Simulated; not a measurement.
# Ni3Ge: tests of the settings, part 4 of 4

The task, for Ni3Ge: relax the cell with several choices of dispersion correction.

DFT PBEsol, scalar-relativistic, plane waves, PAW for the base; runs at other levels say so in their headings and inputs. Earlier steps stand in the parts before. Steps at another level of theory say so in their titles or inputs.

## 6. Relaxation, dispersion correction: r2SCAN, rVV10

The input, input.yaml:

```yaml
crystal:
  lattice:
    - [3.5303341067, 0.0, 0.0]
    - [0.0, 3.5303341067, 0.0]
    - [0.0, 0.0, 3.5303341067]
  atoms:
    - { symbol: Ni, position: [0.5, 0.0, 0.5] }
    - { symbol: Ni, position: [0.0, 0.5, 0.5] }
    - { symbol: Ni, position: [0.5, 0.5, 0.0] }
    - { symbol: Ge, position: [0.0, 0.0, 0.0] }
basis:
  ecutwfc: 500
kpoints:
  mp_grid: { grid: [12, 12, 12] }
hamiltonian:
  xc: r2scan
  dispersion: rvv10
scf:
  occupations: { method: gaussian, width: 0.1 }
output:
  forces: true
  stress: true
  eigenvalues: true
relax:
  adjacent_minimum: "off"
  f_tol: 0.01
  max_steps: 60
  cell: { stress_tol: 0.05 }
```

Run with:

```bash
> dft run input.yaml --threads 1 --pin off --max-ram 2560MiB --backend cpu --events-out ev --progress --plain --runs-dir out
```

Standard output:

```text
Warning: RAYON_NUM_THREADS=1 ignored (pool sized by the plan → 1); use --threads N
Engine: dft, x86_64-unknown-linux-gnu
Pseudopotentials: kind: paw
Pseudopotential: Ni, paw, valence charge 18, recommended cutoff 500 eV (meta_gga), Ni.paw
Pseudopotential: Ge, paw, valence charge 14, recommended cutoff 500 eV (meta_gga), Ge.paw
Functional definition: r2SCAN+rVV10
  parameter k0 = 0.174
  parameter k1 = 0.065
  parameter a1 = 4.9479
  exchange = r2scan_x(k0 = k0, k1 = k1, a1 = a1)
  correlation = r2scan_c + rvv10(11.95, 0.0093)
Crystal: 4 atoms, lattice volume = 43.999 Å³
Basis set: ecut = 500 eV, 1141 PW (Γ), exchange–correlation on 120×120×120 points (64 copies of the dense FFT grid, shifted against one another)
Bands: 41, of which v1, the nominal top of the filled ones, is band 34 counted from 1 (33 counted from 0)
Symmetry: 48 space group operations
Space group: Pm-3m (ITA 221), of the structure as read, at distance tolerance 3.5e-5 Å
k-points: 84 of 1728
Non-local potential: Ni, projectors of the file, l = 0: 3, l = 1: 2, l = 2: 3, l = 3: 1
Non-local potential: Ge, projectors of the file, l = 0: 2, l = 1: 2, l = 2: 3, l = 3: 1
PAW form: soft (Blöchl's): semilocal exchange-correlation on the pseudo side does not see the compensation charge
rVV10 density: all electrons in the spheres
PAW frozen core: Ni, regenerated for the run's functional (the file was generated under x = pbe(κ = 0.804, μ = 0.2195149727645171), c = pbe(β = 0.06672455060314922))
PAW frozen core: Ge, regenerated for the run's functional (the file was generated under x = pbe(κ = 0.804, μ = 0.2195149727645171), c = pbe(β = 0.06672455060314922))
PAW one-centre angular grid: Ni, 590 points (default); XC on 160 Gauss nodes
PAW one-centre angular grid: Ge, 590 points (default); XC on 160 Gauss nodes
Initial density: superposition of atomic densities (neutral atoms: chi_scale 0, normalization atom), corrected by the library's trained network
Initial wavefunctions: pseudopotential atomic-orbital guess
Functional: x = r2scan, c = r2scan + rvv10(b = 11.95, C = 0.0093); τ floored in thin density (d = 2e-4 eV/Å³)
SCF iter   1: F=—  HF=-21835.533757 eV  |F-HF|=—  |Δ(HF+E_count)|=         —  Δρ=2.04e-2  dr2=1.36e-1  dr2_τ=1.26e-1  ethr=1.77e-3  ⟨swp⟩=5.6  Hψ=11720  notcnv=0  defer=24
preconditioner: auto → Kerker (q_TF=auto, 2.934 Å⁻¹)  [metal: Δε(μ)=0.021 eV  Ē_g=13.822 eV  σ=0.100 eV  W_gap=0.12  n_scr=18 (ndim 8)  ℏωp=37.1 eV  f_vac=0.000  D(μ)=2.05/eV (n_scr^D=18)]
SCF iter   2: F=—  HF=-21835.718714 eV  |F-HF|=—  |Δ(HF+E_count)|=   1.85e-1  Δρ=3.92e-3  dr2=4.96e-3  dr2_τ=1.12e-3  ethr=1.99e-4  ⟨swp⟩=2.0  Hψ=7369  notcnv=0  defer=148
SCF iter   3: F=—  HF=-21835.716967 eV  |F-HF|=—  |Δ(HF+E_count)|=   1.75e-3  Δρ=7.47e-3  dr2=1.97e-2  dr2_τ=4.68e-5  ethr=7.30e-6  ⟨swp⟩=2.0  Hψ=6586  notcnv=0  defer=148
SCF iter   4: F=—  HF=-21835.713676 eV  |F-HF|=—  |Δ(HF+E_count)|=   3.29e-3  Δρ=3.89e-3  dr2=3.01e-3  dr2_τ=1.24e-5  ethr=7.30e-6  ⟨swp⟩=2.4  Hψ=5747  notcnv=0  defer=148
SCF iter   5: F=—  HF=-21835.714088 eV  |F-HF|=—  |Δ(HF+E_count)|=   4.12e-4  Δρ=1.49e-3  dr2=4.49e-4  dr2_τ=4.17e-6  ethr=4.42e-6  ⟨swp⟩=2.2  Hψ=4190  notcnv=0  defer=148
SCF iter   6: F=—  HF=-21835.714244 eV  |F-HF|=—  |Δ(HF+E_count)|=   1.56e-4  Δρ=4.82e-4  dr2=8.36e-5  dr2_τ=3.65e-7  ethr=6.61e-7  ⟨swp⟩=2.1  Hψ=4791  notcnv=0  defer=148
SCF iter   7: F=—  HF=-21835.714243 eV  |F-HF|=—  |Δ(HF+E_count)|=   1.13e-6  Δρ=8.40e-5  dr2=4.88e-6  dr2_τ=4.67e-8  ethr=1.23e-7  ⟨swp⟩=2.4  Hψ=5370  notcnv=0  defer=148
SCF iter   8: F=—  HF=-21835.714244 eV  |F-HF|=—  |Δ(HF+E_count)|=   6.77e-7  Δρ=3.86e-5  dr2=4.91e-7  dr2_τ=4.68e-9  ethr=7.18e-9  ⟨swp⟩=2.0  Hψ=5708  notcnv=0  defer=148
SCF iter   9: F=-21835.714244 eV  HF=-21835.714244 eV  |F-HF|=8.40e-10  |Δ(HF+E_count)|=   8.74e-8  Δρ=4.41e-6  dr2=1.11e-8  dr2_τ=7.38e-11  ethr=1.47e-10  ⟨swp⟩=10.1  Hψ=17773  notcnv=0
SCF 1 converged in 9 iterations: F = -21835.714244 eV  dr2 = 1.11e-8
relax step   1: F+E_penalty+E_count = -21835.71424373 eV  Δ(F+E_penalty+E_count) = +0.000e0 eV  max|allowed force component| = 2.674e-28 eV/Å  Δτ_max = 0.0000 Å  P = -1.707 GPa  Ω = 43.999 Å³  (9 SCF iters, dr2 threshold 1.00e-7 eV, accepted)
Crystal: 4 atoms, lattice volume = 43.801 Å³
rVV10 density: all electrons in the spheres
Initial density: handed on by an earlier stage of this run
Initial wavefunctions: those handed on with the density
iter 1 solved again at ethr=3.20e-7 eV; its pass at ethr=3.10e-3 eV (dr2=2.17e-4 eV) is discarded
SCF iter   1: F=—  HF=-21835.714928 eV  |F-HF|=—  |Δ(HF+E_count)|=         —  Δρ=8.46e-4  dr2=1.81e-4  dr2_τ=6.25e-4  ethr=3.20e-7  ⟨swp⟩=2.3  Hψ=14664  notcnv=0
preconditioner: auto → Kerker (q_TF=auto, 2.936 Å⁻¹)  [metal: Δε(μ)=0.004 eV  Ē_g=13.808 eV  σ=0.100 eV  W_gap=0.02  n_scr=18 (ndim 8)  ℏωp=37.2 eV  f_vac=0.000  D(μ)=2.17/eV (n_scr^D=18)]
SCF iter   2: F=—  HF=-21835.715992 eV  |F-HF|=—  |Δ(HF+E_count)|=   1.06e-3  Δρ=8.52e-4  dr2=2.11e-4  dr2_τ=1.85e-6  ethr=2.67e-7  ⟨swp⟩=2.0  Hψ=6244  notcnv=0
SCF iter   3: F=—  HF=-21835.715961 eV  |F-HF|=—  |Δ(HF+E_count)|=   3.16e-5  Δρ=2.08e-4  dr2=2.44e-5  dr2_τ=1.04e-7  ethr=2.67e-7  ⟨swp⟩=2.0  Hψ=4405  notcnv=0
SCF iter   4: F=—  HF=-21835.715959 eV  |F-HF|=—  |Δ(HF+E_count)|=   2.21e-6  Δρ=1.03e-4  dr2=4.14e-6  dr2_τ=2.34e-8  ethr=3.59e-8  ⟨swp⟩=2.0  Hψ=4616  notcnv=0
SCF iter   5: F=—  HF=-21835.715958 eV  |F-HF|=—  |Δ(HF+E_count)|=   5.57e-7  Δρ=9.77e-5  dr2=2.27e-6  dr2_τ=8.70e-9  ethr=6.08e-9  ⟨swp⟩=2.3  Hψ=5213  notcnv=0
SCF iter   6: F=—  HF=-21835.715958 eV  |F-HF|=—  |Δ(HF+E_count)|=   2.99e-8  Δρ=7.53e-5  dr2=1.36e-6  dr2_τ=3.18e-9  ethr=3.34e-9  ⟨swp⟩=1.0  Hψ=3446  notcnv=0
SCF iter   7: F=—  HF=-21835.715958 eV  |F-HF|=—  |Δ(HF+E_count)|=   1.42e-7  Δρ=4.18e-5  dr2=4.28e-7  dr2_τ=8.82e-10  ethr=2.01e-9  ⟨swp⟩=1.0  Hψ=3446  notcnv=0
SCF iter   8: F=-21835.715958 eV  HF=-21835.715958 eV  |F-HF|=2.23e-8  |Δ(HF+E_count)|=   6.07e-8  Δρ=1.12e-5  dr2=3.35e-8  dr2_τ=1.55e-10  ethr=5.88e-10  ⟨swp⟩=4.8  Hψ=13052  notcnv=0
SCF 2 converged in 8 iterations: F = -21835.715958 eV  dr2 = 3.35e-8
relax step   2: F+E_penalty+E_count = -21835.71595787 eV  Δ(F+E_penalty+E_count) = -1.714e-3 eV  max|allowed force component| = 5.680e-29 eV/Å  Δτ_max = 0.0000 Å  P = -0.727 GPa  Ω = 43.801 Å³  energy of the carried Pulay correction = +2.060e-4 eV  (8 SCF iters, dr2 threshold 4.00e-7 eV, accepted)
Crystal: 4 atoms, lattice volume = 43.655 Å³
rVV10 density: all electrons in the spheres
iter 1 solved again at ethr=2.17e-7 eV; its pass at ethr=3.10e-3 eV (dr2=1.47e-4 eV) is discarded
SCF iter   1: F=—  HF=-21835.715875 eV  |F-HF|=—  |Δ(HF+E_count)|=         —  Δρ=6.37e-4  dr2=1.03e-4  dr2_τ=3.41e-4  ethr=2.17e-7  ⟨swp⟩=2.2  Hψ=14451  notcnv=0
preconditioner: auto → Kerker (q_TF=auto, 2.937 Å⁻¹)  [metal: Δε(μ)=0.004 eV  Ē_g=13.834 eV  σ=0.100 eV  W_gap=0.02  n_scr=18 (ndim 8)  ℏωp=37.3 eV  f_vac=0.000  D(μ)=2.17/eV (n_scr^D=18)]
SCF iter   2: F=—  HF=-21835.716454 eV  |F-HF|=—  |Δ(HF+E_count)|=   5.79e-4  Δρ=6.34e-4  dr2=1.16e-4  dr2_τ=1.05e-6  ethr=1.51e-7  ⟨swp⟩=2.0  Hψ=6239  notcnv=0
SCF iter   3: F=—  HF=-21835.716437 eV  |F-HF|=—  |Δ(HF+E_count)|=   1.75e-5  Δρ=1.53e-4  dr2=1.32e-5  dr2_τ=5.88e-8  ethr=1.51e-7  ⟨swp⟩=2.0  Hψ=4386  notcnv=0
SCF iter   4: F=—  HF=-21835.716436 eV  |F-HF|=—  |Δ(HF+E_count)|=   1.15e-6  Δρ=7.79e-5  dr2=2.34e-6  dr2_τ=1.29e-8  ethr=1.94e-8  ⟨swp⟩=2.0  Hψ=4664  notcnv=0
SCF iter   5: F=—  HF=-21835.716435 eV  |F-HF|=—  |Δ(HF+E_count)|=   3.63e-7  Δρ=6.73e-5  dr2=1.07e-6  dr2_τ=4.45e-9  ethr=3.44e-9  ⟨swp⟩=2.4  Hψ=5323  notcnv=0
SCF iter   6: F=—  HF=-21835.716435 eV  |F-HF|=—  |Δ(HF+E_count)|=   3.29e-8  Δρ=5.58e-5  dr2=7.44e-7  dr2_τ=1.88e-9  ethr=1.57e-9  ⟨swp⟩=2.0  Hψ=3788  notcnv=0
SCF iter   7: F=-21835.716435 eV  HF=-21835.716435 eV  |F-HF|=1.98e-7  |Δ(HF+E_count)|=   7.26e-8  Δρ=3.22e-5  dr2=2.53e-7  dr2_τ=5.34e-10  ethr=5.88e-10  ⟨swp⟩=3.8  Hψ=13622  notcnv=0
SCF 3 converged in 7 iterations: F = -21835.716435 eV  dr2 = 2.53e-7
relax step   3: F+E_penalty+E_count = -21835.71643498 eV  Δ(F+E_penalty+E_count) = -4.771e-4 eV  max|allowed force component| = 6.718e-29 eV/Å  Δτ_max = 0.0000 Å  P = +0.010 GPa  Ω = 43.655 Å³  energy of the carried Pulay correction = +3.581e-4 eV  (7 SCF iters, dr2 threshold 4.00e-7 eV, accepted)
rVV10 density: all electrons in the spheres
Initial wavefunctions: pseudopotential atomic-orbital guess (no wavefunctions were taken with the density)
iter 1 solved again at ethr=2.66e-8 eV; its pass at ethr=3.10e-3 eV (dr2=1.81e-5 eV) is discarded
SCF iter   1: F=—  HF=-21835.716096 eV  |F-HF|=—  |Δ(HF+E_count)|=         —  Δρ=5.44e-5  dr2=5.64e-7  dr2_τ=9.44e-8  ethr=2.66e-8  ⟨swp⟩=4.2  Hψ=23976  notcnv=0
preconditioner: auto → Kerker (q_TF=auto, 2.937 Å⁻¹)  [metal: Δε(μ)=0.004 eV  Ē_g=13.836 eV  σ=0.100 eV  W_gap=0.02  n_scr=18 (ndim 8)  ℏωp=37.3 eV  f_vac=0.000  D(μ)=2.17/eV (n_scr^D=18)]
SCF iter   2: F=—  HF=-21835.716095 eV  |F-HF|=—  |Δ(HF+E_count)|=   7.69e-7  Δρ=3.05e-5  dr2=1.95e-7  dr2_τ=3.34e-8  ethr=8.30e-10  ⟨swp⟩=2.0  Hψ=4864  notcnv=0
SCF iter   3: F=—  HF=-21835.716095 eV  |F-HF|=—  |Δ(HF+E_count)|=   1.52e-7  Δρ=9.00e-6  dr2=1.92e-8  dr2_τ=3.09e-10  ethr=2.87e-10  ⟨swp⟩=2.1  Hψ=5034  notcnv=0
SCF iter   4: F=—  HF=-21835.716095 eV  |F-HF|=—  |Δ(HF+E_count)|=   3.89e-9  Δρ=2.34e-6  dr2=2.47e-9  dr2_τ=3.22e-11  ethr=2.82e-11  ⟨swp⟩=2.0  Hψ=5370  notcnv=0
SCF iter   5: F=—  HF=-21835.716095 eV  |F-HF|=—  |Δ(HF+E_count)|=   1.49e-9  Δρ=4.38e-6  dr2=6.49e-9  dr2_τ=4.47e-11  ethr=3.63e-12  ⟨swp⟩=2.0  Hψ=6315  notcnv=0
SCF iter   6: F=—  HF=-21835.716095 eV  |F-HF|=—  |Δ(HF+E_count)|=  9.02e-10  Δρ=8.65e-7  dr2=4.24e-10  dr2_τ=2.37e-11  ethr=3.63e-12  ⟨swp⟩=2.1  Hψ=5183  notcnv=0
SCF iter   7: F=-21835.716095 eV  HF=-21835.716095 eV  |F-HF|=7.28e-12  |Δ(HF+E_count)|=  1.46e-10  Δρ=3.27e-7  dr2=3.60e-11  dr2_τ=9.45e-13  ethr=1.00e-12  ⟨swp⟩=4.1  Hψ=17104  notcnv=0
SCF 4 converged in 7 iterations: F = -21835.716095 eV  dr2 = 3.60e-11
relax step   4: F+E_penalty+E_count = -21835.71609494 eV  Δ(F+E_penalty+E_count) = +3.400e-4 eV  max|allowed force component| = 6.613e-29 eV/Å  Δτ_max = 0.0000 Å  P = +0.005 GPa  Ω = 43.655 Å³  stress off target by 5.34e-3 GPa  SCF on the basis re-selected at this cell (its energy is not comparable with the rows above)  (7 SCF iters)
basis re-selected at this cell: Δ(F+E_penalty+E_count) = +3.400e-4 eV, ΔP = -0.005 GPa vs the last step (what re-selecting the basis moved, of the pressure what is left beyond the Pulay correction that the steps carried, after the strain that the cell walked since its last selection, with what the two solves' SCF thresholds leave and, on support functions, any second-order correction that the steps lacked; it is no measure of the basis error at this ecutwfc). This SCF's stress stands 5.34e-3 GPa from its target on what of the cell is left free (relax.cell.stress_tol is 5.00e-2 GPa) and its largest allowed force component is 6.61e-29 eV/Å (relax.f_tol is 1.00e-2 eV/Å): within both
SCF converged after 7 iterations
Free energy (F): -21835.716095 eV
Harris-Foulkes:  -21835.716095 eV  (|F-HF|=7.28e-12)
Internal energy: -21835.705271 eV  (E = F + TS)
E sigma→0 (E₀):  -21835.710683 eV
Entropy (-TS):   -0.010824 eV (-2.706 meV/atom)
Fermi energy:    18.696401 eV
--- Per-component energies (eV) ---
  E_band       = -907.712902
  E_kinetic    = 967.433701
  E_local      = -12146.672720  (includes V_loc(G=0)·N_el)
  E_nonlocal   = 2349.230849
  E_hartree    = 5168.667266
  E_xc         = -304.113317
  E_vxc        = -421.563389  (∫ρ·V_xc dr)
  E_paw        = -6975.498405  (= ΣΔE_a)
  E_vpaw       = -2023.665694  (= ΣTr[D̂ρ^β])
  E_aug_tail   = 0.000587  (compensation charges beyond the density's cutoff)
  E_vtau       = 30.188638  (kinetic-family band-sum trace: ∫τ·v_τ [+ j·A + Jᵃ·Aᵃ] dr)
  E_ewald      = -10892.767260
  E_core_change = -1.985972  (= ΣΔE_core)
  E_smearing   = -0.010824  (= −TS)
  E_closure    = -0.000000  (closes the sum)
  Σ components = -21835.716095   (vs F -21835.716095, Δ=0.00e0)
--- Forces (eV/Å), atoms counted from 1 ---
  atom   1  Ni     0.00000000    -0.00000000     0.00000000
  atom   2  Ni     0.00000000    -0.00000000     0.00000000
  atom   3  Ni    -0.00000000    -0.00000000    -0.00000000
  atom   4  Ge     0.00000000     0.00000000     0.00000000
  max |Σ_I F_I| component: 1.21e-28 eV/Å
--- Stress (GPa, compression-positive) ---
        0.005335       0.000000       0.000000
        0.000000       0.005335       0.000000
        0.000000       0.000000       0.005335
  P = ⅓ Tr σ = 0.0053 GPa (0.053 kbar)
--- Band table (eV; the first three rows and the last of 84) ---
  k-point 0: bands = ["-88.0832", "-88.0481", "-88.0481", "-47.0812", "-47.0812", "-47.0812", "-47.0238", "-47.0238", "-47.0238", "-46.8681", "-46.8681", "-46.8681", "-6.6755", "-6.6755", "-6.6599", "-6.6599", "-6.6599", "5.4841", "13.5211", "14.6839", "14.6839", "15.1398", "15.1398", "15.1398", "17.1662", "17.1662", "17.1662", "17.5682", "17.5682", "17.5682", "17.9783", "17.9783", "18.3350", "18.7387", "18.7387", "18.7387", "23.0307", "25.8668", "25.8668", "29.8062", "29.8062"]
  k-point 1: bands = ["-88.0827", "-88.0486", "-88.0481", "-47.0799", "-47.0799", "-47.0795", "-47.0242", "-47.0242", "-47.0239", "-46.8702", "-46.8690", "-46.8690", "-6.6752", "-6.6735", "-6.6599", "-6.6599", "-6.6598", "5.5674", "13.5324", "14.5258", "14.7406", "15.1218", "15.1218", "15.1610", "16.8990", "16.8990", "17.1417", "17.2951", "17.7891", "17.7891", "17.9783", "17.9854", "18.3007", "18.7388", "18.8767", "18.8767", "23.2829", "25.8604", "26.1736", "29.5323", "29.6037"]
  k-point 2: bands = ["-88.0811", "-88.0501", "-88.0481", "-47.0762", "-47.0762", "-47.0745", "-47.0255", "-47.0255", "-47.0243", "-46.8759", "-46.8715", "-46.8715", "-6.6742", "-6.6681", "-6.6600", "-6.6600", "-6.6596", "5.8133", "13.4023", "14.1775", "14.9043", "15.0616", "15.0616", "15.2216", "16.6028", "16.6028", "16.8925", "17.0718", "17.8766", "17.8766", "17.9070", "17.9740", "18.2024", "18.7391", "19.3729", "19.3729", "23.6614", "25.8414", "27.0863", "28.8459", "28.8459"]
  k-point 83: bands = ["-88.0596", "-88.0596", "-88.0596", "-47.1043", "-47.1043", "-47.1043", "-47.0345", "-46.9704", "-46.9704", "-46.9704", "-46.8371", "-46.8371", "-6.6745", "-6.6745", "-6.6745", "-6.6316", "-6.6316", "9.2761", "14.4100", "14.4100", "14.4100", "14.5622", "14.5622", "14.5622", "16.4115", "16.4115", "16.4115", "17.2007", "17.2007", "17.2007", "17.4620", "17.4620", "18.0109", "18.4721", "18.4721", "18.4721", "19.5139", "23.1377", "23.1377", "23.1377", "37.1069"]
--- Relaxed structure (3 steps of the walk, 3 accepted, 1 SCFs on fresh bases) ---
  F+E_penalty+E_count = -21835.71609494 eV   max|allowed force component| = 6.613e-29 eV/Å   (the final SCF, on the basis selected at the relaxed cell)
  cell:  # Å, volume = 43.6553 Å³
    - [3.5211063861237992, -2.808647835564719e-34, -1.845682863371101e-34]
    - [-2.9691419975969883e-34, 3.5211063861237992, -8.024708101613482e-36]
    - [-1.2037062152420224e-34, -8.024708101613482e-36, 3.5211063861237992]
  atoms:
    - { symbol: Ni, position: [0.49999999999999994, -2.841341590830121e-36, 0.49999999999999994] }
    - { symbol: Ni, position: [6.421431995369021e-35, 0.49999999999999994, 0.49999999999999994] }
    - { symbol: Ni, position: [0.49999999999999994, 0.49999999999999994, -2.063374356191175e-48] }
    - { symbol: Ge, position: [-6.30777833170154e-35, 1.7048049545336254e-36, 6.202044294765634e-48] }
```

It took 2.4 min on 1 thread of Intel Xeon at 2.50GHz (Skylake/Cascade Lake), shared host; peak memory 0.62 GiB.

Step by step:

| step | E - E(step 1) (eV/cell) | largest force component (eV/Å) | pressure (GPa) | volume (Å³) |
| --- | --- | --- | --- | --- |
| 1 | 0.0000 | 0.0000 | -1.71 | 44.00 |
| 2 | -0.0017 | 0.0000 | -0.73 | 43.80 |
| 3 | -0.0022 | 0.0000 | 0.01 | 43.66 |
| 4 | -0.0019 | 0.0000 | 0.01 | 43.66 |

Step 1 is the start. Step 4 repeats the geometry before it on a plane-wave basis chosen anew for that cell, so its energy need not be comparable with the rows above.

|  | before | after | change |
| --- | --- | --- | --- |
| a (Å) | 3.530 | 3.521 | -0.3 % |
| b (Å) | 3.530 | 3.521 | -0.3 % |
| c (Å) | 3.530 | 3.521 | -0.3 % |
| volume (Å³/atom) | 11.00 | 10.91 | -0.8 % |
| shortest distance (Å) | 2.496 | 2.490 | -0.3 % |
| space group (0.01 Å) | Pm-3m | Pm-3m | same |

The run keeps the 48 symmetry operations of the start, so it could not have lowered the symmetry.

Read-out: -5458.9277 eV/atom at zero smearing, volume 10.91 Å³/atom and no gap on the mesh.

## 7. Summary: the dispersion correction of a full relaxation

Each run relaxed cell and atoms to zero pressure from the same start. Lengths are those of the conventional cell, space group Pm-3m.

| dispersion correction | a (Å) | volume (Å³/atom) | volume against the start | gap on the mesh (eV) | CPU time |
| --- | --- | --- | --- | --- | --- |
| PBEsol, none | 3.525 | 10.95 | -0.5 % | metal | 64 s |
| PBEsol, D3(BJ) | 3.490 | 10.63 | -3.4 % | metal | 70 s |
| PBEsol, D3(BJ)+ATM | 3.499 | 10.71 | -2.7 % | metal | 66 s |
| PBEsol, D4 | 3.505 | 10.76 | -2.1 % | metal | 73 s |
| r2SCAN, none | 3.533 | 11.02 | +0.2 % | metal | 2 min |
| r2SCAN, rVV10 | 3.521 | 10.91 | -0.8 % | metal | 2.4 min |

CPU times come from a shared host, so they are rough.

## 8. Results

What follows sums up all 4 parts.

| quantity | value |
| --- | --- |
| relaxed volume by dispersion correction (Å³/atom) | PBEsol, none: 10.95; PBEsol, D3(BJ): 10.63; PBEsol, D3(BJ)+ATM: 10.71; PBEsol, D4: 10.76; r2SCAN, none: 11.02; r2SCAN, rVV10: 10.91 |

In words: The relaxed volumes span 3.7 %, from PBEsol, D3(BJ) (smallest) to r2SCAN, none (largest). The pair corrections change the volume by up to -3.0 %; an added attraction shrinks any cell somewhat, needed or not. The final runs have no spin polarisation, so no magnetic state was tried and one may lie lower.
